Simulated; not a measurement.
# KCl: response to a displaced atom

Aim: deform KCl (atom 2 (Cl) moved by (0.120, 0.000, 0.000) Å) and compute stress, forces and field gradients with LAPW, PAW and all-electron datasets made for the crystal.

Computed with an electronic-structure code (DFT PBE, scalar-relativistic, unless a step's input says otherwise).

**1. The system as given**

The structure is cubic, space group Fm-3m (No. 225). Conventional cell: a = 6.312 Å, b = 6.312 Å, c = 6.312 Å, α = 90.00°, β = 90.00°, γ = 90.00°. K (site symmetry m-3m) is surrounded by 6 Cl at 3.16 Å. Cl (site symmetry m-3m) is surrounded by 6 K at 3.16 Å.

As a file:

```
K Cl
1.0
     0.00000    3.15610    3.15610
     3.15610    0.00000    3.15610
     3.15610    3.15610    0.00000
K Cl
1 1
Direct
  0.00000 0.00000 0.00000
  0.50000 0.50000 0.50000
```

Atoms are numbered in the order of the input: K1, Cl2.

**2. The deformed structure**

Space group Fm-3m before, I4mm after.

**3. Full-potential LAPW**

The input, input.yaml:

```yaml
crystal:
  lattice:
    - [0.0, 3.1561, 3.1561]
    - [3.1561, 0.0, 3.1561]
    - [3.1561, 3.1561, 0.0]
  atoms:
    - { symbol: K, position: [0.0, 0.0, 0.0] }
    - { symbol: Cl, position: [0.4809891955, 0.5190108045, 0.5190108045] }
kpoints:
  mp_grid: { grid: [7, 7, 7] }
scf:
  occupations: { method: fermi_dirac, width: 0.03 }
hamiltonian:
  xc: pbe
  pseudopotentials: { kind: all_electron, lapw: { basis_error: 0.001 } }
output:
  forces: true
  stress: true
  eigenvalues: true
```

The program printed, shortened:

```text
LAPW: plane waves up to 6.276 Å⁻¹, error target 1.0e-3 eV per atom; small_component_spin mean_spin; Cl in spheres of 1.497 Å, 15 of its electrons in bands, Dirac shells []; K in spheres of 1.540 Å, 9 of its electrons in bands, Dirac shells []
[...]
Pseudopotentials: kind: all_electron
Pseudopotential: K, LAPW, valence charge 9, Koelling and Harmon's equation, gaussian nucleus
Pseudopotential: Cl, LAPW, valence charge 15, Koelling and Harmon's equation, gaussian nucleus
Functional definition: PBE
[...]
Crystal: 2 atoms, lattice volume = 62.876 Å³
Basis set: ecut = 150.07179959531484 eV, 259 PW (Γ), exchange–correlation at level 2
Bands: 16, of which v1, the nominal top of the filled ones, is band 12 counted from 1 (11 counted from 0)
Symmetry: 8 space group operations
Space group: I4mm (ITA 107), of the structure as read, at distance tolerance 4.0e-5 Å
k-points: 40 of 343 (time reversal used)
[...]
SCF iter   1: F=—  HF=-28946.870713 eV  |F-HF|=—  |Δ(HF+E_count)|=         —  Δρ=1.92e-2  dr2=5.54e-1  ethr=2.31e-3  ⟨swp⟩=2.0  Hψ=4272  notcnv=0
[...]
SCF iter   7: F=-28946.580804 eV  HF=-28946.580804 eV  |F-HF|=1.20e-8  |Δ(HF+E_count)|=   8.90e-7  Δρ=1.59e-6  dr2=2.82e-9  ethr=1.38e-9  ⟨swp⟩=3.0  Hψ=2102  notcnv=0
[...]
SCF converged after 7 iterations
Free energy (F): -28946.580804 eV
[...]
E sigma→0 (E₀):  -28946.580804 eV
Fermi energy:    3.834532 eV
[...]
--- Forces (eV/Å), atoms counted from 1 ---
  atom   1  K      0.15940596     0.00000000     0.00000000
  atom   2  Cl    -0.15941548    -0.00000000     0.00000000
[...]
--- Stress (GPa, compression-positive) ---
        0.918216       0.000000       0.000000
        0.000000       0.554531      -0.000000
        0.000000      -0.000000       0.554531
  P = ⅓ Tr σ = 0.6758 GPa (6.758 kbar)
--- Band table (eV; the first three rows and the last of 40) ---
  k-point 0: bands = ["-241.8488", "-180.7592", "-180.7592", "-180.7586", "-25.9820", "-10.8850", "-9.4430", "-9.4430", "-9.4411", "1.2224", "1.2224", "1.2228", "6.3841", "9.5964", "9.6016", "9.6016"]
[...]
```

It took 5.3 s on 1 thread, shared host.

This run gives: pressure 0.68 GPa; gap on the k mesh 5.16 eV (an odd mesh misses the zone boundary); largest force 0.159 eV/Å.

**4. Frozen-core PAW**

input.yaml: that of step 3 with these lines changed.

```diff
@@ -14,3 +14,3 @@
   xc: pbe
-  pseudopotentials: { kind: all_electron, lapw: { basis_error: 0.001 } }
+  pseudopotentials: { kind: paw }
 output:
@@ -19 +19,2 @@
   eigenvalues: true
+  efg: { contact_densities: true }
```

The program printed, shortened:

```text
[...]
Pseudopotentials: kind: paw
Pseudopotential: K, paw, valence charge 9, recommended cutoff 420 eV (normal)
Pseudopotential: Cl, paw, valence charge 7, recommended cutoff 420 eV (normal)
[... 1 set-up line as earlier in the session ...]
[...]
Crystal: 2 atoms, lattice volume = 62.876 Å³
Basis set: ecut = 420 eV, 1243 PW (Γ), exchange–correlation on 60×60×60 points (8 copies of the dense FFT grid, shifted against one another)
Bands: 12, of which v1, the nominal top of the filled ones, is band 8 counted from 1 (7 counted from 0)
[... 2 set-up lines as earlier in the session ...]
k-points: 40 of 343 (time reversal used)
[...]
SCF iter   1: F=—  HF=-2621.213312 eV  |F-HF|=—  |Δ(HF+E_count)|=         —  Δρ=2.08e-4  dr2=1.65e-5  ethr=1.77e-3  ⟨swp⟩=6.5  Hψ=3113  notcnv=0
[...]
Fermi energy:    3.399003 eV
[...]
--- Forces (eV/Å), atoms counted from 1 ---
  atom   1  K      0.15938870     0.00000000     0.00000000
  atom   2  Cl    -0.15939288     0.00000000     0.00000000
[...]
--- Stress (GPa, compression-positive) ---
        0.917193       0.000000       0.000000
        0.000000       0.553757       0.000000
        0.000000       0.000000       0.553757
  P = ⅓ Tr σ = 0.6749 GPa (6.749 kbar)
--- PAW observables at the nuclei: V_zz in 10²¹ V/m², potentials from the cell's mean, atoms counted from 1 ---
  atom   1  K  V_zz =    -0.102698   η = 0.0000   by run symmetry: allowed
            electrostatic potential = -2062.391466 V   contact ρ = 34767.010596 e/Å³
  atom   2  Cl V_zz =    -0.101695   η = 0.0000   by run symmetry: allowed
            electrostatic potential = -1772.831047 V   contact ρ = 24093.232342 e/Å³
--- Band table (eV; the first three rows and the last of 40) ---
  k-point 0: bands = ["-26.4168", "-11.3202", "-9.8780", "-9.8780", "-9.8761", "0.7867", "0.7867", "0.7871", "5.9487", "9.1607", "9.1659", "9.1659"]
[...]
```

Wall time 3.3 s (1 thread, shared host).

Result: pressure 0.67 GPa; gap on the k mesh 5.16 eV (an odd mesh misses the zone boundary); largest force 0.159 eV/Å; Vzz K1 -0.10 (η = 0.00), Cl2 -0.10 (η = 0.00) (10²¹ V/m²).

**5. All-electron PAW on datasets made for the crystal**

input.yaml: that of step 4 with these lines changed.

```diff
@@ -14,3 +14,3 @@
   xc: pbe
-  pseudopotentials: { kind: paw }
+  pseudopotentials: { kind: all_electron, datasets: crystal }
 output:
```

The program printed, shortened:

```text
[...]
[... 1 set-up line as earlier in the session ...]
Pseudopotential: K, paw, valence charge 9, recommended cutoff 220 eV (normal), Koelling and Harmon's equation, gaussian nucleus
Pseudopotential: Cl, paw, valence charge 7, recommended cutoff 220 eV (normal), Koelling and Harmon's equation, gaussian nucleus
[... 1 set-up line as earlier in the session ...]
[...]
Crystal: 2 atoms, lattice volume = 62.876 Å³
Basis set: ecut = 220 eV, 459 PW (Γ), exchange–correlation on 48×48×48 points (8 copies of the dense FFT grid, shifted against one another)
Bands: 12, of which v1, the nominal top of the filled ones, is band 8 counted from 1 (7 counted from 0)
[... 2 set-up lines as earlier in the session ...]
k-points: 40 of 343 (time reversal used)
[...]
--- Forces (eV/Å), atoms counted from 1 ---
  atom   1  K      0.15939719     0.00000000     0.00000000
  atom   2  Cl    -0.15938329    -0.00000000     0.00000000
[...]
--- Stress (GPa, compression-positive) ---
        0.917921       0.000000       0.000000
        0.000000       0.554340      -0.000000
        0.000000      -0.000000       0.554340
  P = ⅓ Tr σ = 0.6755 GPa (6.755 kbar)
--- PAW observables at the nuclei: V_zz in 10²¹ V/m², potentials from the cell's mean, atoms counted from 1 ---
  atom   1  K  V_zz =    -0.100122   η = 0.0000   by run symmetry: allowed
            electrostatic potential = -2062.366309 V   contact ρ = 34807.380824 e/Å³
  atom   2  Cl V_zz =    -0.099992   η = 0.0000   by run symmetry: allowed
            electrostatic potential = -1772.747398 V   contact ρ = 24118.070242 e/Å³
--- Band table (eV; the first three rows and the last of 40) ---
  k-point 0: bands = ["-25.9819", "-10.8849", "-9.4429", "-9.4429", "-9.4411", "1.2224", "1.2224", "1.2227", "6.3840", "9.5965"]
[...]
```

It took 4.8 s on 1 thread, shared host.

In short: pressure 0.68 GPa; gap on the k mesh 5.16 eV (an odd mesh misses the zone boundary); largest force 0.159 eV/Å; Vzz K1 -0.10 (η = 0.00), Cl2 -0.10 (η = 0.00) (10²¹ V/m²).

**6. Side by side**

Stress (GPa, compression positive):

```csv
method,xx,yy,zz,yz,xz,xy
LAPW,0.92,0.55,0.55,0.00,0.00,0.00
PAW,0.92,0.55,0.55,0.00,0.00,0.00
crystal datasets,0.92,0.55,0.55,0.00,0.00,0.00
```

Forces (eV/Å):

```csv
atom,LAPW x,LAPW y,LAPW z,PAW x,PAW y,PAW z,crystal datasets x,crystal datasets y,crystal datasets z
K1,0.159,0.000,0.000,0.159,0.000,0.000,0.159,0.000,0.000
Cl2,-0.159,0.000,0.000,-0.159,0.000,0.000,-0.159,0.000,0.000
```

```
          method  pressure (GPa)  gap on the k mesh (eV)  largest force (eV/Å)  Vzz K1 (10²¹ V/m²)  Vzz Cl2 (10²¹ V/m²)  SCF cycles, all passes   time
            LAPW            0.68                    5.16                 0.159                   –                    –                       7  5.3 s
             PAW            0.67                    5.16                 0.159               -0.10                -0.10                       6  3.3 s
crystal datasets            0.68                    5.16                 0.159               -0.10                -0.10                       7  4.8 s
```

**7. Results**

```
                                 quantity                                           value
                                 pressure  LAPW 0.68, PAW 0.67, crystal datasets 0.68 GPa
largest shear or deviatoric stress (LAPW)                                        0.24 GPa
              force on Cl2 along the move                                     -0.159 eV/Å
```

**Reading.** The force on Cl2 points against the move, a stiffness of 1.33 eV/Å² with all periodic images moving together. No run of the undeformed cell stands beside it, so the pressure holds what the given cell had before the change. PAW: stress within 0.01 GPa of LAPW, forces within 1 meV/Å. Crystal datasets: stress within 0.01 GPa of LAPW, forces within 1 meV/Å.
